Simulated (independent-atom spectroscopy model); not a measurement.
# Pr2SeO2: what X-rays and electrons would show

Aim: from the formula and density of Pr2SeO2, work out its electron mean free paths, its attenuation of X-rays, its X-ray refractive index and its thin-foil X-ray spectrum.

Method: independent atoms, textbook formulas over atomic cross sections; no chemical shifts or fine structure; level and line energies, yields and scattering factors come from tables; computed with independent-atom spectroscopy model, version 2.

### Step 1. What is given

```
formula          : Pr2SeO2
density          : 6.635 g/cm³ (from a measured cell)
molar mass       : 392.78 g/mol
atoms per volume : 50.9 per nm³
```

| element | atoms (%) | mass (%) |
| --- | --- | --- |
| Pr | 40.0 | 71.7 |
| Se | 20.0 | 20.1 |
| O | 40.0 | 8.1 |

### Step 2. Electron mean free paths

Model: electron mean free paths: inelastic by TPP-2M with the stated gap parameter, elastic and transport from Dirac partial-wave cross sections of free atoms, attenuation length as the inelastic path times 1 - 0.738 albedo.

Input values:

```json
{
  "elements": ["Pr", "Se", "O"],
  "counts": [2, 1, 2],
  "density": 6.635,
  "electron_energy": [232.0, 300.0, 700.0, 1000.0, 1200.0, 1400.0, 1500.0, 10000.0],
  "valence_electrons": 36,
  "tpp_gap_parameter": 0.0
}
```

Units: density in g/cm³, electron_energy in eV, tpp_gap_parameter in eV.

Values from the result record (blanks as "-"):

```text
status: converged
inelastic [nm]: [0.68716, 0.79786, 1.4103, 1.8352, 2.1075, 2.3731, 2.5037, 11.818]
elastic [nm]: [0.44649, 0.50667, 0.77346, 0.93833, 1.0398, 1.1339, 1.1787, 3.773]
transport [nm]: [1.6146, 1.8319, 3.6968, 5.4309, 6.7497, 8.1079, 8.8001, 125.61]
albedo: [0.29853, 0.3034, 0.27615, 0.25257, 0.23794, 0.22642, 0.22149, 0.085989]
attenuation_length [nm]: [0.53577, 0.61921, 1.1229, 1.4931, 1.7374, 1.9765, 2.0944, 11.068]
plasmon_energy [eV]: 22.458
```

| energy (eV) | inelastic (nm) | elastic (nm) | transport (nm) | 3 × attenuation length (nm) |
| --- | --- | --- | --- | --- |
| 232.0 | 0.687 | 0.446 | 1.61 | 1.61 |
| 300.0 | 0.798 | 0.507 | 1.83 | 1.86 |
| 700.0 | 1.41 | 0.773 | 3.70 | 3.37 |
| 1000 | 1.84 | 0.938 | 5.43 | 4.48 |
| 1200 | 2.11 | 1.04 | 6.75 | 5.21 |
| 1400 | 2.37 | 1.13 | 8.11 | 5.93 |
| 1500 | 2.50 | 1.18 | 8.80 | 6.28 |
| 10000 | 11.8 | 3.77 | 126 | 33.2 |

### Step 3. Mass attenuation

Model: mass attenuation by the mixture rule over the Elam, Ravel and Sieber tables (photoabsorption, coherent and incoherent scattering); narrow-beam half-value layer.

Input values:

```json
{
  "elements": ["Pr", "Se", "O"],
  "counts": [2, 1, 2],
  "density": 6.635,
  "photon_energy": [8.048, 10, 27.6, 59.54, 100, 121.0, 150, 356, 419.0, 511]
}
```

Units: density in g/cm³, photon_energy in keV.

Values from the result record (blanks as "-"):

```text
status: converged
mass_attenuation [cm^2/g]: [296.0, 167.84, 14.746, 7.8004, 1.9957, 1.2256, 0.72412, 0.14523, 0.11979, 0.098335]
half_value_layer [mm]: [0.0035293, 0.0062242, 0.070846, 0.13393, 0.52348, 0.85236, 1.4427, 7.1932, 8.7208, 10.624]
photo_share [%]: [98.874, 98.37, 93.849, 95.328, 89.126, 84.931, 78.322, 35.54, 28.125, 20.76]
coherent_share [%]: [1.1065, 1.5902, 5.4511, 3.1856, 5.1695, 6.0091, 6.9237, 6.9066, 6.12, 5.0748]
incoherent_share [%]: [0.019472, 0.039273, 0.70021, 1.4868, 5.7045, 9.0594, 14.754, 57.553, 65.755, 74.165]
```

With the share that passes 1 mm:

| energy (keV) | μ/ρ (cm²/g) | μ (1/cm) | half-value layer (mm) | through 1 mm |
| --- | --- | --- | --- | --- |
| 8.048 | 296 | 1960 | 0.00353 | < 1e-13 |
| 10.00 | 168 | 1110 | 0.00622 | < 1e-13 |
| 27.60 | 14.7 | 97.8 | 0.0708 | 5.6e-05 |
| 59.54 | 7.80 | 51.8 | 0.134 | 0.0057 |
| 100.0 | 2.00 | 13.2 | 0.523 | 0.27 |
| 121.0 | 1.23 | 8.13 | 0.852 | 0.44 |
| 150.0 | 0.724 | 4.80 | 1.44 | 0.62 |
| 356.0 | 0.145 | 0.964 | 7.19 | 0.91 |
| 419.0 | 0.120 | 0.795 | 8.72 | 0.92 |
| 511.0 | 0.0983 | 0.652 | 10.6 | 0.94 |

### Step 4. X-ray refractive index

Model: refractive index n = 1 - delta + i beta from Henke atomic scattering factors, independent atoms (rough under about 100 eV); 1/e length of the intensity, critical angle sqrt(2 delta) where beta is under 0.3 delta.

Input values:

```json
{
  "elements": ["Pr", "Se", "O"],
  "counts": [2, 1, 2],
  "density": 6.635,
  "photon_energy": [66.2, 211.0, 392.4, 4510.8, 4920.0, 8047.8, 12400.0, 22162.9]
}
```

Units: density in g/cm³, photon_energy in eV.

Values from the result record (blanks as "-"):

```text
status: converged
delta: [0.062393, 0.013009, 0.0039184, 5.3989e-05, 4.4889e-05, 1.758e-05, 7.5102e-06, 2.3901e-06]
beta: [0.025342, 0.0043619, 0.0014976, 5.1102e-06, 3.7517e-06, 2.4232e-06, 5.0571e-07, 7.6335e-08]
attenuation_length [um]: [0.058811, 0.1072, 0.16789, 4.2802, 5.3452, 5.0594, 15.734, 58.318]
critical_angle [deg]: ["-", "-", "-", 0.59538, 0.54289, 0.33974, 0.22206, 0.12527]
electron_density [1/A^3]: 1.709
```

The same by photon energy:

| energy (eV) | λ (nm) | δ | β | β/δ | 1/e length (μm) |
| --- | --- | --- | --- | --- | --- |
| 66.200 | 18.73 | 0.0624 | 0.0253 | 0.41 | 0.0588 |
| 211.00 | 5.876 | 0.0130 | 0.00436 | 0.34 | 0.107 |
| 392.40 | 3.160 | 0.00392 | 0.00150 | 0.38 | 0.168 |
| 4510.8 | 0.2749 | 5.40e-05 | 5.11e-06 | 0.095 | 4.28 |
| 4920.0 | 0.2520 | 4.49e-05 | 3.75e-06 | 0.084 | 5.35 |
| 8047.8 | 0.1541 | 1.76e-05 | 2.42e-06 | 0.14 | 5.06 |
| 12400 | 0.09999 | 7.51e-06 | 5.06e-07 | 0.067 | 15.7 |
| 22163 | 0.05594 | 2.39e-06 | 7.63e-08 | 0.032 | 58.3 |

### Step 5. X-ray lines from a thin foil

Model: thin-foil X-ray emission: photons = atoms x relativistic binary-encounter-Bethe cross section (averaged denominator) with Coster-Kronig feeding x tabulated yield and branching; no absorption or detector response; main K, L (from Ca) and M (from Gd) lines over 0.5 percent, close pairs merged.

Input values:

```json
{
  "elements": ["Pr", "Se", "O"],
  "counts": [2, 1, 2],
  "density": 6.635,
  "beam_energy": 60.0,
  "range_end": 10
}
```

Units: density in g/cm³, beam_energy in keV, range_end in keV.

Values from the result record (blanks as "-"):

```text
status: converged
line_element: ["O", "Se", "Se", "Se", "Se", "Se", "Pr", "Pr", "Pr", "Pr", "Pr", "Pr", "Pr", "Pr", "Pr", "Pr"]
line_name: ["Ka1+2", "Ll", "Ln", "La1+2", "Lb1", "Lb3+4", "Ll", "Ln", "La1+2", "Lb1", "Lb4", "Lb3", "Lb6", "Lb2+15", "Lg1", "Lg2+3"]
line_energy [keV]: [0.5249, 1.2043, 1.2447, 1.3791, 1.4195, 1.4898, 4.4533, 4.9294, 5.0313, 5.4893, 5.4974, 5.5926, 5.6598, 5.8511, 6.3272, 6.6099]
line_intensity [% of strongest]: [69.243, 2.8702, 1.0882, 64.356, 27.471, 3.7488, 3.95, 1.1915, 100.0, 43.402, 6.476, 9.8163, 0.90423, 16.371, 7.2891, 3.8462]
```

Spectrum (EDX); heights are relative areas.

```
 O Kα1+2 0.5249      69.2 ######################
    Se Lℓ 1.204      2.87 #
    Se Lη 1.245      1.09 
 Se Lα1+2 1.379      64.4 #####################
   Se Lβ1 1.419      27.5 #########
 Se Lβ3+4 1.490      3.75 #
    Pr Lℓ 4.453      3.95 #
    Pr Lη 4.929      1.19 
 Pr Lα1+2 5.031       100 ################################
   Pr Lβ1 5.489      43.4 ##############
   Pr Lβ4 5.497      6.48 ##
   Pr Lβ3 5.593      9.82 ###
   Pr Lβ6 5.660     0.904 
Pr Lβ2+15 5.851      16.4 #####
   Pr Lγ1 6.327      7.29 ##
 Pr Lγ2+3 6.610      3.85 #
```
(% of the strongest)

### Step 6. Results

| quantity | value |
| --- | --- |
| inelastic path at 1000 eV | 1.84 nm |
| attenuation length there | 1.49 nm |
| free-electron plasmon energy | 22.5 eV |
| half-value layer at 8.048 and 511.0 keV | 0.00353 and 10.6 mm |
| δ, β at 22163 eV | 2.39e-06, 7.63e-08 |
| 1/e length at 22163 eV | 58.3 μm |
| critical angle there | 0.125° |
| strongest thin-foil line | Pr Lα1+2, 5.031 keV |

What this shows: Three attenuation lengths at 1000 eV make 4.5 nm, the depth that gives 95 % of the signal at normal exit. Above that the inelastic path grows about as energy to the power 0.81. With the gap parameter at zero the paths are too short if the compound is an insulator. Compton scattering overtakes photoabsorption between 150.0 and 356.0 keV. The 1/e length at 22163 eV is 990 times that at 66.20 eV. The strongest feature of the thin-foil spectrum is Pr Lα1+2 at 5.031 keV. With 40 % of the atoms, Pr carries 53 % of the listed signal. These are estimates from free-atom data; close to edges a real sample differs.
